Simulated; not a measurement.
# HgTe: response to strain

Aim: deform HgTe (zz strain of +1 %) and compute stress, forces and field gradients with LAPW, PAW and all-electron datasets made for the crystal.

Program: an electronic-structure code. Level of theory: DFT PBE, scalar-relativistic. These are calculated values, not measurements.

## (1) The system as given

It takes space group F-43m (No. 216, cubic). The conventional cell has a = 6.447 Å, b = 6.447 Å, c = 6.447 Å, α = 90.00°, β = 90.00°, γ = 90.00°. Around Hg (site symmetry -43m) lie 4 Te at 2.79 Å. Around Te (site symmetry -43m) lie 4 Hg at 2.79 Å.

As a file:

```cif
data_structure
_symmetry_space_group_name_H-M 'P 1'
_symmetry_Int_Tables_number 1
_cell_length_a 4.5587
_cell_length_b 4.5587
_cell_length_c 4.5587
_cell_angle_alpha 60.000
_cell_angle_beta 60.000
_cell_angle_gamma 60.000
_cell_volume 66.99
loop_
_atom_site_label
_atom_site_type_symbol
_atom_site_fract_x
_atom_site_fract_y
_atom_site_fract_z
_atom_site_occupancy
Hg1 Hg 0.00000 0.00000 0.00000 1
Te1 Te 0.75000 0.75000 0.75000 1
```

Atoms are numbered in the order of the input: Hg1, Te2.

## (2) After the deformation

Space group F-43m before, I-4m2 after.

## (3) All-electron LAPW

The input, input.yaml:

```yaml
crystal:
  lattice:
    - [0.0, 3.2235, 3.255735]
    - [3.2235, 0.0, 3.255735]
    - [3.2235, 3.2235, 0.0]
  atoms:
    - { symbol: Hg, position: [0.0, 0.0, 0.0] }
    - { symbol: Te, position: [0.75, 0.75, 0.75] }
kpoints:
  mp_grid: { grid: [11, 11, 11] }
  band_path:
    path:
      - [0.0, 0.0, 0.0]
      - [0.5, 0.0, 0.5]
      - [0.75, 0.25, 0.5]
      - [0.5, 0.5, 0.5]
      - [0.0, 0.0, 0.0]
      - [0.5, 0.5, 0.0]
      - [0.6274629938, 0.6274629938, 0.2549259876]
      - [0.3725370062, 0.3725370062, 0.7450740124]
      - [0.0, 0.0, 0.0]
    npoints: 5
scf:
  occupations: { method: fermi_dirac, width: 0.03 }
hamiltonian:
  xc: pbe
  pseudopotentials: { kind: all_electron, lapw: { basis_error: 0.0005 } }
output:
  forces: true
  stress: true
  eigenvalues: true
```

Command:

```sh
dft run input.yaml --threads 1 --pin off --max-ram 3072MiB --backend cpu --events-out ev --progress --plain --runs-dir out
```

What it wrote:

```text
LAPW: plane waves up to 8.539 Å⁻¹, error target 5.0e-4 eV per atom; small_component_spin mean_spin; Te in spheres of 1.383 Å, 24 of its electrons in bands, Dirac shells []; Hg in spheres of 1.418 Å, 44 of its electrons in bands, Dirac shells []
Engine: dft
Pseudopotentials: kind: all_electron
Pseudopotential: Hg, LAPW, valence charge 44, Koelling and Harmon's equation, gaussian nucleus
Pseudopotential: Te, LAPW, valence charge 24, Koelling and Harmon's equation, gaussian nucleus
Functional definition: PBE
  parameter kappa = 0.804
  parameter beta = 0.06672455060314922
  exchange = pbe_x(kappa = kappa, mu = beta*pi^2/3)
  correlation = pbe_c(beta = beta)
Crystal: 2 atoms, lattice volume = 67.660 Å³
Basis set: ecut = 277.81838316685986 eV, 725 PW (Γ), exchange–correlation at level 2
Bands: 41, of which v1, the nominal top of the filled ones, is band 34 counted from 1 (33 counted from 0)
Symmetry: 8 space group operations
Space group: I-4m2 (ITA 119), of the structure as read, at distance tolerance 4.1e-5 Å
k-points: 126 of 1331 (time reversal used)
Non-local potential: Hg, projectors of the file, none
Non-local potential: Te, projectors of the file, none
Initial density: superposition of atomic densities (chi_scale 0.1, normalization cell, long waves kept (reshape's long-wave potential 0.00 eV rms))
Initial wavefunctions: plane waves of lowest kinetic energy (no species holds an atomic orbital)
Functional: x = pbe(κ = 0.804, μ = 0.2195149727645171), c = pbe(β = 0.06672455060314922)
iter 1 solved again at ethr=6.17e-4 eV; its pass at ethr=1.00e-1 eV (dr2=4.20e-1 eV) is discarded
SCF iter   1: F=—  HF=-718714.709799 eV  |F-HF|=—  |Δ(HF+E_count)|=         —  Δρ=1.84e-2  dr2=4.20e-1  ethr=6.17e-4  ⟨swp⟩=2.7  Hψ=32187  notcnv=0
preconditioner: auto → none  [insulator: Δε(μ)=0.543 eV  Ē_g=12.237 eV  σ=0.030 eV  W_gap=0.71  n_scr=14 (ndim 8)  ℏωp=19.2 eV  f_vac=0.326  D(μ)=0.04/eV (n_scr^D=0)  ε∞_Penn≈3.4]
iter 2 solved again at ethr=4.25e-5 eV; its pass at ethr=6.17e-4 eV (dr2=2.89e-2 eV) is discarded
SCF iter   2: F=—  HF=-718714.533205 eV  |F-HF|=—  |Δ(HF+E_count)|=   1.77e-1  Δρ=5.99e-3  dr2=2.90e-2  ethr=4.25e-5  ⟨swp⟩=2.0  Hψ=26921  notcnv=0
SCF iter   3: F=—  HF=-718714.498243 eV  |F-HF|=—  |Δ(HF+E_count)|=   3.50e-2  Δρ=3.63e-3  dr2=7.15e-3  ethr=4.25e-5  ⟨swp⟩=2.0  Hψ=15876  notcnv=0
SCF iter   4: F=—  HF=-718714.498592 eV  |F-HF|=—  |Δ(HF+E_count)|=         —  Δρ=9.09e-4  dr2=4.39e-4  ethr=1.05e-5  ⟨swp⟩=2.0  Hψ=15223  notcnv=0
the basis was enlarged: its passes take 186.4 KiB over the memory plan, 1 of 1 planned eigensolver slots
SCF iter   5: F=—  HF=-718714.498658 eV  |F-HF|=—  |Δ(HF+E_count)|=   6.63e-5  Δρ=1.28e-4  dr2=7.30e-6  ethr=6.46e-7  ⟨swp⟩=2.4  Hψ=15111  notcnv=0
SCF iter   6: F=—  HF=-718714.498669 eV  |F-HF|=—  |Δ(HF+E_count)|=   1.08e-5  Δρ=2.62e-5  dr2=4.39e-7  ethr=1.07e-8  ⟨swp⟩=3.0  Hψ=15376  notcnv=0
SCF iter   7: F=-718714.498670 eV  HF=-718714.498670 eV  |F-HF|=8.02e-8  |Δ(HF+E_count)|=   9.70e-7  Δρ=7.00e-6  dr2=2.69e-8  ethr=6.45e-10  ⟨swp⟩=3.0  Hψ=15784  notcnv=0
SCF 1 converged in 7 iterations: F = -718714.498670 eV  dr2 = 2.69e-8
NSCF: frozen V_eff on 41 k-points
SCF converged after 7 iterations
Free energy (F): -718714.498670 eV
Harris-Foulkes:  -718714.498670 eV  (|F-HF|=8.02e-8)
Internal energy: -718714.498533 eV  (E = F + TS)
E sigma→0 (E₀):  -718714.498601 eV
Entropy (-TS):   -0.000138 eV (-0.069 meV/atom)
Fermi energy:    10.836592 eV
--- Per-component energies (eV) ---
  E_band       = -6077.470978
  E_kinetic    = 805988.759021
  E_xc         = -14927.454217
  E_electrostatic = -1509775.803337  (all electrons and nuclei)
  E_smearing   = -0.000138  (= −TS)
  E_closure    = 0.000000  (closes the sum)
  E_atoms      = -718710.908198  (free atoms, spherical and without spin; not in F)
  Σ components = -718714.498670   (vs F -718714.498670, Δ=0.00e0)
  Basis errors (estimates in eV, not in F): energy 2.2e-4 per atom: plane waves 2.0e-4 (1.2e-4 summed), levels above the bands 1.1e-139, relativity 1.4e-8, radial functions 2.0e-5, core shells 1.1e-8; eigenvalues (radial functions only) 5.5e-7; not estimated: angular momenta, meshes, grids; target (lapw.basis_error) 5.0e-4; muffin-tin radii Te 1.383 Å, Hg 1.418 Å
--- Forces (eV/Å), atoms counted from 1 ---
  atom   1  Hg     0.00000000     0.00000000     0.00000000
  atom   2  Te    -0.00000000     0.00000000    -0.00000000
  max |Σ_I F_I| component: 2.78e-17 eV/Å
--- Stress (GPa, compression-positive) ---
        3.580455      -0.000000       0.000000
       -0.000000       3.580455       0.000000
        0.000000       0.000000       3.455959
  P = ⅓ Tr σ = 3.5390 GPa (35.390 kbar)
--- Band table (eV; the first three rows and the last of 126) ---
  k-point 0: bands = ["-334.3505", "-334.3492", "-334.3487", "-334.3476", "-334.3476", "-148.5527", "-104.0995", "-98.5923", "-98.5909", "-98.5909", "-82.0485", "-82.0485", "-82.0475", "-82.0470", "-82.0468", "-82.0468", "-82.0458", "-52.5524", "-52.5524", "-52.5524", "-25.9269", "-25.9269", "-25.9255", "-25.9194", "-25.9176", "-1.1684", "3.4624", "3.4648", "3.4648", "3.9878", "3.9947", "10.0779", "10.7771", "10.8122", "10.8122", "15.0528", "15.0528", "15.0538", "17.2759", "20.4281", "20.5669"]
  k-point 1: bands = ["-334.3505", "-334.3492", "-334.3487", "-334.3476", "-334.3476", "-148.5527", "-104.0995", "-98.5923", "-98.5909", "-98.5909", "-82.0485", "-82.0485", "-82.0475", "-82.0470", "-82.0468", "-82.0468", "-82.0458", "-52.5524", "-52.5524", "-52.5524", "-25.9270", "-25.9269", "-25.9255", "-25.9194", "-25.9176", "-1.1271", "3.4742", "3.4765", "3.4790", "3.9867", "3.9932", "9.3539", "10.6915", "10.7171", "11.2874", "14.9566", "15.1829", "15.1836", "17.8419", "19.7561", "19.8574"]
  k-point 2: bands = ["-334.3505", "-334.3492", "-334.3487", "-334.3476", "-334.3476", "-148.5527", "-104.0995", "-98.5923", "-98.5909", "-98.5909", "-82.0485", "-82.0485", "-82.0475", "-82.0470", "-82.0468", "-82.0468", "-82.0458", "-52.5525", "-52.5524", "-52.5524", "-25.9270", "-25.9269", "-25.9255", "-25.9193", "-25.9176", "-1.0131", "3.5045", "3.5069", "3.5346", "3.9858", "3.9911", "8.2688", "10.4528", "10.4833", "11.6395", "15.1719", "15.4757", "15.4836", "18.6269", "19.3538", "19.4153"]
  k-point 125: bands = ["-334.3505", "-334.3492", "-334.3487", "-334.3476", "-334.3476", "-148.5527", "-104.0995", "-98.5923", "-98.5909", "-98.5909", "-82.0485", "-82.0485", "-82.0475", "-82.0470", "-82.0468", "-82.0468", "-82.0458", "-52.5526", "-52.5525", "-52.5525", "-25.9266", "-25.9265", "-25.9263", "-25.9195", "-25.9172", "-0.4040", "3.6510", "3.7964", "3.8102", "4.0481", "4.4596", "5.3460", "8.4053", "8.6208", "12.8799", "13.5591", "18.5834", "19.2681", "19.5993", "21.3254", "22.2786"]
```

It took 59 s on 1 thread of Intel Xeon 6975P-C (Granite Rapids), shared host; peak memory 0.73 GiB.

This run gives: pressure 3.54 GPa; no gap.

(Continued in part 2 of 2.)
